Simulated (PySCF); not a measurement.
# PbH at other levels of theory

Aim: see what other levels and later steps give for PbH.

The runs use PySCF 2.14.0; method and basis as typed in the scripts.

2 further runs of the same task are left out: 2 for a known fault of the program.

## Step 1: Where the work starts

PbH: 2 atoms, charge 0, spin multiplicity 2.

Bond lengths: H1–Pb2 1.972 Å.

## Step 2: The run that the others are compared with

Input file input.py:

```python
from pyscf import gto, scf, mp

mol = gto.M(
    atom='H 0 0 0; Pb 0 0 1.972',
    basis='jorge-dzp',
    charge=0,
    spin=1,
    verbose=4,
)
mf = scf.UHF(mol)
mf.kernel()
mp.MP2(mf).kernel()
mf.dip_moment()
print('orbital energies (hartree):', [e[max(0, n-3):n+3].round(4) for e, n in zip(mf.mo_energy, mol.nelec)])
```

On the command line:

```
$ OMP_NUM_THREADS=1 python input.py
```

Log:

```text
PySCF version 2.14.0

[INPUT] verbose = 4
[INPUT] num. atoms = 2
[INPUT] num. electrons = 83
[INPUT] charge = 0
[INPUT] spin (= nelec alpha-beta = 2S) = 1
[INPUT] symmetry False subgroup None
[INPUT] Mole.unit = angstrom
[INPUT] Symbol           X                Y                Z      unit          X                Y                Z       unit  Magmom
[INPUT]  1 H      0.000000000000   0.000000000000   0.000000000000 AA    0.000000000000   0.000000000000   0.000000000000 Bohr   0.0
[INPUT]  2 Pb     0.000000000000   0.000000000000   1.972000000000 AA    0.000000000000   0.000000000000   3.726539917642 Bohr   0.0

nuclear repulsion = 22.0043262147262
number of shells = 24
number of NR pGTOs = 155
number of NR cGTOs = 68
basis = jorge-dzp
ecp = {}

******** <class 'pyscf.scf.uhf.UHF'> ********
method = UHF
initial guess = minao
damping factor = 0
level_shift factor = 0
DIIS = <class 'pyscf.scf.diis.CDIIS'>
diis_start_cycle = 1
diis_space = 8
diis_damp = 0
SCF conv_tol = 1e-09
SCF conv_tol_grad = None
SCF max_cycles = 50
direct_scf = True
direct_scf_tol = 1e-13
number electrons alpha = 42  beta = 41
Set gradient conv threshold to 3.16228e-05
init E= -18580.6891634397

[... the frontier-level lines of each cycle are left out ...]

cycle= 1 E= -19512.4709667146  delta_E= -932  |g|= 4.46  |ddm|= 4.25
cycle= 2 E= -19512.543957533  delta_E= -0.073  |g|= 0.143  |ddm|= 0.899
cycle= 3 E= -19512.5456318676  delta_E= -0.00167  |g|= 0.0258  |ddm|= 0.102
cycle= 4 E= -19512.5458428271  delta_E= -0.000211  |g|= 0.00676  |ddm|= 0.0649
cycle= 5 E= -19512.5458816474  delta_E= -3.88e-05  |g|= 0.00255  |ddm|= 0.0176
cycle= 6 E= -19512.5459009261  delta_E= -1.93e-05  |g|= 0.00121  |ddm|= 0.0163
cycle= 7 E= -19512.5459084851  delta_E= -7.56e-06  |g|= 0.000627  |ddm|= 0.00852
cycle= 8 E= -19512.5459105868  delta_E= -2.1e-06  |g|= 0.000392  |ddm|= 0.00452
cycle= 9 E= -19512.5459119252  delta_E= -1.34e-06  |g|= 9.15e-05  |ddm|= 0.00697
cycle= 10 E= -19512.5459119785  delta_E= -5.33e-08  |g|= 1.41e-05  |ddm|= 0.00157
cycle= 11 E= -19512.5459119793  delta_E= -7.13e-10  |g|= 4.06e-06  |ddm|= 0.000163
Extra cycle  E= -19512.5459119792  delta_E= 7.28e-12  |g|= 2.04e-06  |ddm|= 1.77e-05
converged SCF energy = -19512.5459119792  <S^2> = 0.75516038  2S+1 = 2.0051537

******** <class 'pyscf.mp.ump2.UMP2'> ********
nocc = (np.int64(42), np.int64(41)), nmo = (68, 68)
E(UMP2) = -19513.0092232649  E_corr = -0.463311285633524
E(SCS-UMP2) = -19512.9643203958  E_corr = -0.418408416588407
E_corr(same-spin) = -0.158728991736717
E_corr(oppo-spin) = -0.304582293896807
Dipole moment(X, Y, Z, Debye):  0.00000, -0.00000,  0.74647
orbital energies (hartree): [array([-0.5449, -0.3359, -0.253 , -0.0189,  0.1119,  0.3024]), array([-1.1459e+00, -5.0090e-01, -3.2200e-01, -6.0000e-04,  3.1700e-02,
        1.2500e-01])]
```

It took 2.3 s on 1 thread of Intel Xeon Platinum 8488C, shared host; peak memory 0.2 GiB.

In short: E(SCF) = -19512.545912 Eh, 11 cycles, E(MP2) − E(SCF) = -0.46331 Eh, ⟨S²⟩ = 0.755, μ = 0.75 D (of the SCF density).

No relativity is included for the heavy element. The bond length is a typed value, not an optimised one.

## Step 3: Pbe (UKS)

Edit 1 changes functional: none (Hartree–Fock) → pbe; SCF type: UHF → UKS; step after the SCF: mp2 → analyze.

Input file input.py:

```python
from pyscf import gto, dft

mol = gto.M(
    atom='H 0 0 0; Pb 0 0 1.972',
    basis='jorge-dzp',
    charge=0,
    spin=1,
    verbose=4,
)
mf = dft.UKS(mol, xc='pbe')
mf.kernel()
mf.analyze()
print('orbital energies (hartree):', [e[max(0, n-3):n+3].round(4) for e, n in zip(mf.mo_energy, mol.nelec)])
```

On the command line:

```
$ OMP_NUM_THREADS=1 python input.py
```

Log:

```text
[... 20 set-up lines left out, the same as in an earlier log ...]
******** <class 'pyscf.dft.uks.UKS'> ********
method = UKS
[... 13 set-up lines left out, the same as in an earlier log ...]
XC library pyscf.dft.libxc version 7.0.0
    S. Lehtola, C. Steigemann, M. J.T. Oliveira, and M. A.L. Marques.,  SoftwareX 7, 1–5 (2018)
XC functionals = pbe
    J. P. Perdew, K. Burke, and M. Ernzerhof.,  Phys. Rev. Lett. 77, 3865 (1996)
    J. P. Perdew, K. Burke, and M. Ernzerhof.,  Phys. Rev. Lett. 78, 1396 (1997)
    J. P. Perdew, K. Burke, and M. Ernzerhof.,  Phys. Rev. Lett. 77, 3865 (1996)
    J. P. Perdew, K. Burke, and M. Ernzerhof.,  Phys. Rev. Lett. 78, 1396 (1997)
radial grids:
    Treutler-Ahlrichs [JCP 102, 346 (1995); DOI:10.1063/1.469408] (M4) radial grids
[... 1 set-up line left out, the same as in an earlier log ...]
becke partition: Becke, JCP 88, 2547 (1988); DOI:10.1063/1.454033
pruning grids: <function nwchem_prune>
grids dens level: 3
symmetrized grids: False
atomic radii adjust function: <function treutler_atomic_radii_adjust>
small_rho_cutoff = 0
[... 1 set-up line left out, the same as in an earlier log ...]
tot grids = 33040
init E= -18586.0199907661

[... the frontier-level lines of each cycle are left out ...]

cycle= 1 E= -19515.7472985551  delta_E= -930  |g|= 14.9  |ddm|= 4.24
cycle= 2 E= -19515.9022517611  delta_E= -0.155  |g|= 0.396  |ddm|= 1.14
cycle= 3 E= -19515.9074899016  delta_E= -0.00524  |g|= 0.135  |ddm|= 0.706
cycle= 4 E= -19515.9118085885  delta_E= -0.00432  |g|= 0.0385  |ddm|= 0.346
cycle= 5 E= -19515.9121332081  delta_E= -0.000325  |g|= 0.00722  |ddm|= 0.0742
cycle= 6 E= -19515.9121880533  delta_E= -5.48e-05  |g|= 0.00128  |ddm|= 0.0187
cycle= 7 E= -19515.9121884879  delta_E= -4.35e-07  |g|= 0.000236  |ddm|= 0.00178
cycle= 8 E= -19515.912188541  delta_E= -5.31e-08  |g|= 3.31e-05  |ddm|= 0.000752
cycle= 9 E= -19515.9121885445  delta_E= -3.57e-09  |g|= 5.59e-06  |ddm|= 0.000242
cycle= 10 E= -19515.9121885446  delta_E= -4e-11  |g|= 4.4e-07  |ddm|= 3.8e-05
Extra cycle  E= -19515.9121885446  delta_E= 3.64e-12  |g|= 3.6e-07  |ddm|= 3e-06
converged SCF energy = -19515.9121885446  <S^2> = 0.75115387  2S+1 = 2.0011535
**** SCF Summaries ****
Total Energy =                      -19515.912188544574747
Nuclear Repulsion Energy =              22.004326214726170
One-electron Energy =               -26933.313141489365080
Two-electron Energy =                 7395.396626730064781
Two-electron Coulomb Energy =         7757.467693798103028
DFT Exchange-Correlation Energy =     -362.071067068038019
**** MO energy ****
                             alpha | beta                alpha | beta
MO #1   energy= -2904.2625332173   | -2904.26224073861  occ= 1 | 1
MO #2   energy= -490.563156878615  | -490.563067397498  occ= 1 | 1
MO #3   energy= -472.63935061957   | -472.639266433825  occ= 1 | 1
MO #4   energy= -472.638704200594  | -472.638488650085  occ= 1 | 1
MO #5   energy= -472.6385856632    | -472.63827724355   occ= 1 | 1
MO #6   energy= -117.404445076903  | -117.404294053955  occ= 1 | 1
MO #7   energy= -108.381410741909  | -108.381324009606  occ= 1 | 1
MO #8   energy= -108.380175506393  | -108.380080302955  occ= 1 | 1
MO #9   energy= -108.379554106669  | -108.379181494519  occ= 1 | 1
MO #10  energy= -92.9471854498162  | -92.9470863632982  occ= 1 | 1
MO #11  energy= -92.9467990538114  | -92.9467012461809  occ= 1 | 1
MO #12  energy= -92.9467452104926  | -92.9465645615979  occ= 1 | 1
MO #13  energy= -92.9456081968608  | -92.9453631515275  occ= 1 | 1
MO #14  energy= -92.9455682555858  | -92.9453266303312  occ= 1 | 1
MO #15  energy= -26.1208202185941  | -26.1205424945171  occ= 1 | 1
MO #16  energy= -22.2995954623343  | -22.2994616589838  occ= 1 | 1
MO #17  energy= -22.2951688847065  | -22.2950159884613  occ= 1 | 1
MO #18  energy= -22.2951642865243  | -22.294538045472   occ= 1 | 1
MO #19  energy= -14.832449450443   | -14.8322658210617  occ= 1 | 1
MO #20  energy= -14.8313594098207  | -14.8309857974753  occ= 1 | 1
MO #21  energy= -14.8310590069366  | -14.8309304152396  occ= 1 | 1
MO #22  energy= -14.8279179495737  | -14.8274731779933  occ= 1 | 1
MO #23  energy= -14.8276930029597  | -14.8272476325854  occ= 1 | 1
MO #24  energy= -5.88433251407004  | -5.88407885179987  occ= 1 | 1
MO #25  energy= -5.88392300024795  | -5.8835514870877   occ= 1 | 1
MO #26  energy= -5.88362522541293  | -5.88344042726221  occ= 1 | 1
MO #27  energy= -5.88217000263902  | -5.88179730219929  occ= 1 | 1
MO #28  energy= -5.88212275864063  | -5.88173458537869  occ= 1 | 1
MO #29  energy= -5.87951093738515  | -5.87894248838181  occ= 1 | 1
MO #30  energy= -5.87950893874393  | -5.87894168157062  occ= 1 | 1
MO #31  energy= -4.30218549919051  | -4.30125360155662  occ= 1 | 1
MO #32  energy= -3.02815662646559  | -3.02769541517161  occ= 1 | 1
MO #33  energy= -3.01601928200631  | -3.01373550825927  occ= 1 | 1
MO #34  energy= -3.01413365233239  | -3.01366504332363  occ= 1 | 1
MO #35  energy= -0.834300351582258 | -0.832723735955603 occ= 1 | 1
MO #36  energy= -0.830827155216955 | -0.827363528676151 occ= 1 | 1
MO #37  energy= -0.828305212324663 | -0.826664736665239 occ= 1 | 1
MO #38  energy= -0.820510443834804 | -0.816319073475059 occ= 1 | 1
MO #39  energy= -0.817655599658105 | -0.813671099507171 occ= 1 | 1
MO #40  energy= -0.377565626878062 | -0.360870214265312 occ= 1 | 1
MO #41  energy= -0.219184964262517 | -0.212486194702007 occ= 1 | 1
MO #42  energy= -0.144588312814531 | -0.128690836587795 occ= 1 | 0
MO #43  energy= -0.141770562357126 | -0.102658342029476 occ= 0 | 0
MO #44  energy= -0.0101884491065229 | -0.000876895938357158 occ= 0 | 0
MO #45  energy= 0.151405731495351  | 0.168590860793708  occ= 0 | 0
MO #46  energy= 0.178443058184853  | 0.186502925294204  occ= 0 | 0
MO #47  energy= 0.178608406310384  | 0.189144859187426  occ= 0 | 0
MO #48  energy= 0.180762597597476  | 0.20900807718698   occ= 0 | 0
MO #49  energy= 0.49593007863845   | 0.496490261339291  occ= 0 | 0
MO #50  energy= 1.30249891606683   | 1.30272645611528   occ= 0 | 0
MO #51  energy= 1.35039482428936   | 1.34673491536699   occ= 0 | 0
MO #52  energy= 1.35335646758873   | 1.35173554158468   occ= 0 | 0
MO #53  energy= 1.55954784054627   | 1.56231531352677   occ= 0 | 0
MO #54  energy= 1.55984785224485   | 1.56301783105069   occ= 0 | 0
MO #55  energy= 1.56641508347917   | 1.56837104813103   occ= 0 | 0
MO #56  energy= 1.56726874756654   | 1.56972496932139   occ= 0 | 0
MO #57  energy= 1.57672091722763   | 1.57774164234893   occ= 0 | 0
MO #58  energy= 1.58821475466598   | 1.59111265192563   occ= 0 | 0
MO #59  energy= 1.61152476063147   | 1.61374823589565   occ= 0 | 0
MO #60  energy= 1.72798847191117   | 1.74138675070286   occ= 0 | 0
MO #61  energy= 1.72893770797444   | 1.74163833284841   occ= 0 | 0
MO #62  energy= 1.76464652536699   | 1.76756209060298   occ= 0 | 0
MO #63  energy= 1.77321902886251   | 1.78511632207602   occ= 0 | 0
MO #64  energy= 2.13846207386121   | 2.14110947583623   occ= 0 | 0
MO #65  energy= 124.709486634693   | 124.709602307986   occ= 0 | 0
MO #66  energy= 124.711565820638   | 124.712082501038   occ= 0 | 0
MO #67  energy= 124.750527687854   | 124.750657435578   occ= 0 | 0
MO #68  energy= 5520.57571237748   | 5520.5759707274    occ= 0 | 0

To work with the spin densities directly, `use mulliken_meta_spin()` only printing them here.

 ** Mulliken spin pop alpha/beta on meta-lowdin orthogonal AOs **
 ** Mulliken Spin Density (per AO)  **
spin_pop of  0 H 1s       -0.02963
spin_pop of  0 H 2s       -0.00014
spin_pop of  0 H 2px       0.00008
spin_pop of  0 H 2py       0.00001
spin_pop of  0 H 2pz      -0.00002
spin_pop of  1 Pb 1s       -0.00000
spin_pop of  1 Pb 2s       -0.00000
spin_pop of  1 Pb 3s       -0.00000
spin_pop of  1 Pb 4s       -0.00001
spin_pop of  1 Pb 5s       -0.00005
spin_pop of  1 Pb 6s        0.00192
spin_pop of  1 Pb 7s        0.00147
spin_pop of  1 Pb 8s        0.00057
spin_pop of  1 Pb 2px       0.00000
spin_pop of  1 Pb 2py       0.00000
spin_pop of  1 Pb 2pz       0.00000
spin_pop of  1 Pb 3px       0.00002
spin_pop of  1 Pb 3py       0.00000
spin_pop of  1 Pb 3pz       0.00000
spin_pop of  1 Pb 4px       0.00008
spin_pop of  1 Pb 4py       0.00000
spin_pop of  1 Pb 4pz       0.00000
spin_pop of  1 Pb 5px       0.00012
spin_pop of  1 Pb 5py      -0.00000
spin_pop of  1 Pb 5pz      -0.00000
spin_pop of  1 Pb 6px       0.93723
spin_pop of  1 Pb 6py       0.06204
spin_pop of  1 Pb 6pz       0.02598
spin_pop of  1 Pb 7px       0.00007
spin_pop of  1 Pb 7py       0.00002
spin_pop of  1 Pb 7pz       0.00009
spin_pop of  1 Pb 8px       0.00031
spin_pop of  1 Pb 8py       0.00001
spin_pop of  1 Pb 8pz       0.00007
spin_pop of  1 Pb 3dxy     -0.00000
spin_pop of  1 Pb 3dyz     -0.00000
spin_pop of  1 Pb 3dz^2    -0.00000
spin_pop of  1 Pb 3dxz     -0.00000
spin_pop of  1 Pb 3dx2-y2   -0.00000
spin_pop of  1 Pb 4dxy     -0.00000
spin_pop of  1 Pb 4dyz     -0.00000
spin_pop of  1 Pb 4dz^2    -0.00000
spin_pop of  1 Pb 4dxz     -0.00000
spin_pop of  1 Pb 4dx2-y2   -0.00000
spin_pop of  1 Pb 5dxy     -0.00001
spin_pop of  1 Pb 5dyz     -0.00001
spin_pop of  1 Pb 5dz^2    -0.00023
spin_pop of  1 Pb 5dxz      0.00000
spin_pop of  1 Pb 5dx2-y2    0.00000
spin_pop of  1 Pb 6dxy      0.00000
spin_pop of  1 Pb 6dyz      0.00000
spin_pop of  1 Pb 6dz^2     0.00003
spin_pop of  1 Pb 6dxz      0.00001
spin_pop of  1 Pb 6dx2-y2   -0.00003
spin_pop of  1 Pb 4f-3      0.00000
spin_pop of  1 Pb 4f-2      0.00000
spin_pop of  1 Pb 4f-1      0.00000
spin_pop of  1 Pb 4f+0      0.00000
spin_pop of  1 Pb 4f+1      0.00000
spin_pop of  1 Pb 4f+2      0.00000
spin_pop of  1 Pb 4f+3      0.00000
spin_pop of  1 Pb 5f-3     -0.00000
spin_pop of  1 Pb 5f-2     -0.00000
spin_pop of  1 Pb 5f-1      0.00000
spin_pop of  1 Pb 5f+0     -0.00002
spin_pop of  1 Pb 5f+1      0.00000
spin_pop of  1 Pb 5f+2     -0.00000
spin_pop of  1 Pb 5f+3     -0.00000
 ** Mulliken Spin Density (per atom)  **
spin density of  0 H =     -0.02970
spin density of  1 Pb =      1.02970
 ** Mulliken pop alpha/beta on meta-lowdin orthogonal AOs **
 ** Mulliken pop       alpha | beta **
pop of  0 H 1s        0.54219 | 0.57182
pop of  0 H 2s        0.00095 | 0.00109
pop of  0 H 2px       0.00014 | 0.00006
pop of  0 H 2py       0.00006 | 0.00006
pop of  0 H 2pz       0.00069 | 0.00071
pop of  1 Pb 1s        0.97662 | 0.97662
pop of  1 Pb 2s        0.97591 | 0.97591
pop of  1 Pb 3s        0.98765 | 0.98765
pop of  1 Pb 4s        0.99364 | 0.99365
pop of  1 Pb 5s        0.99545 | 0.99549
pop of  1 Pb 6s        0.94300 | 0.94108
pop of  1 Pb 7s        0.04456 | 0.04309
pop of  1 Pb 8s        0.03712 | 0.03655
pop of  1 Pb 2px       0.99765 | 0.99764
pop of  1 Pb 2py       0.99764 | 0.99764
pop of  1 Pb 2pz       0.99764 | 0.99764
pop of  1 Pb 3px       0.99714 | 0.99712
pop of  1 Pb 3py       0.99713 | 0.99712
pop of  1 Pb 3pz       0.99712 | 0.99712
pop of  1 Pb 4px       0.99638 | 0.99631
pop of  1 Pb 4py       0.99631 | 0.99630
pop of  1 Pb 4pz       0.99633 | 0.99633
pop of  1 Pb 5px       0.99730 | 0.99718
pop of  1 Pb 5py       0.99712 | 0.99713
pop of  1 Pb 5pz       0.99726 | 0.99726
pop of  1 Pb 6px       0.93755 | 0.00032
pop of  1 Pb 6py       0.06238 | 0.00034
pop of  1 Pb 6pz       0.50034 | 0.47436
pop of  1 Pb 7px       0.00315 | 0.00307
pop of  1 Pb 7py       0.00315 | 0.00313
pop of  1 Pb 7pz       0.00584 | 0.00575
pop of  1 Pb 8px       0.00867 | 0.00836
pop of  1 Pb 8py       0.00835 | 0.00833
pop of  1 Pb 8pz       0.00953 | 0.00946
pop of  1 Pb 3dxy      1.00000 | 1.00000
pop of  1 Pb 3dyz      1.00000 | 1.00000
pop of  1 Pb 3dz^2     1.00000 | 1.00000
pop of  1 Pb 3dxz      1.00000 | 1.00000
pop of  1 Pb 3dx2-y2    1.00000 | 1.00000
pop of  1 Pb 4dxy      0.99978 | 0.99978
pop of  1 Pb 4dyz      0.99978 | 0.99978
pop of  1 Pb 4dz^2     0.99977 | 0.99977
pop of  1 Pb 4dxz      0.99978 | 0.99978
pop of  1 Pb 4dx2-y2    0.99978 | 0.99978
pop of  1 Pb 5dxy      0.99998 | 0.99999
pop of  1 Pb 5dyz      0.99992 | 0.99993
pop of  1 Pb 5dz^2     0.99773 | 0.99796
pop of  1 Pb 5dxz      0.99993 | 0.99993
pop of  1 Pb 5dx2-y2    0.99997 | 0.99997
pop of  1 Pb 6dxy      0.00023 | 0.00023
pop of  1 Pb 6dyz      0.00023 | 0.00022
pop of  1 Pb 6dz^2     0.00057 | 0.00054
pop of  1 Pb 6dxz      0.00023 | 0.00022
pop of  1 Pb 6dx2-y2    0.00024 | 0.00026
pop of  1 Pb 4f-3      0.99967 | 0.99967
pop of  1 Pb 4f-2      0.99967 | 0.99966
pop of  1 Pb 4f-1      0.99967 | 0.99967
pop of  1 Pb 4f+0      0.99966 | 0.99966
pop of  1 Pb 4f+1      0.99966 | 0.99966
pop of  1 Pb 4f+2      0.99967 | 0.99966
pop of  1 Pb 4f+3      0.99967 | 0.99967
pop of  1 Pb 5f-3      0.00034 | 0.00034
pop of  1 Pb 5f-2      0.00034 | 0.00034
pop of  1 Pb 5f-1      0.00034 | 0.00034
pop of  1 Pb 5f+0      0.00044 | 0.00045
pop of  1 Pb 5f+1      0.00035 | 0.00035
pop of  1 Pb 5f+2      0.00034 | 0.00034
pop of  1 Pb 5f+3      0.00034 | 0.00034
In total            42.00000 | 41.00000
 ** Mulliken atomic charges   ( Nelec_alpha | Nelec_beta ) **
charge of  0H =     -0.11777  (     0.54403      0.57373 )
charge of  1Pb =      0.11777  (    41.45597     40.42627 )
Dipole moment(X, Y, Z, Debye):  0.00000,  0.00000,  0.75215
orbital energies (hartree): [array([-0.3776, -0.2192, -0.1446, -0.1418, -0.0102,  0.1514]), array([-0.8137, -0.3609, -0.2125, -0.1287, -0.1027, -0.0009])]
```

Run time: 4.1 s. Hardware: 1 thread of Intel Xeon Platinum 8488C, shared host; peak memory 0.23 GiB.

Outcome: E(SCF) = -19515.912189 Eh, 10 cycles, ⟨S²⟩ = 0.751, μ = 0.75 D.

[end of part 1 of 3]
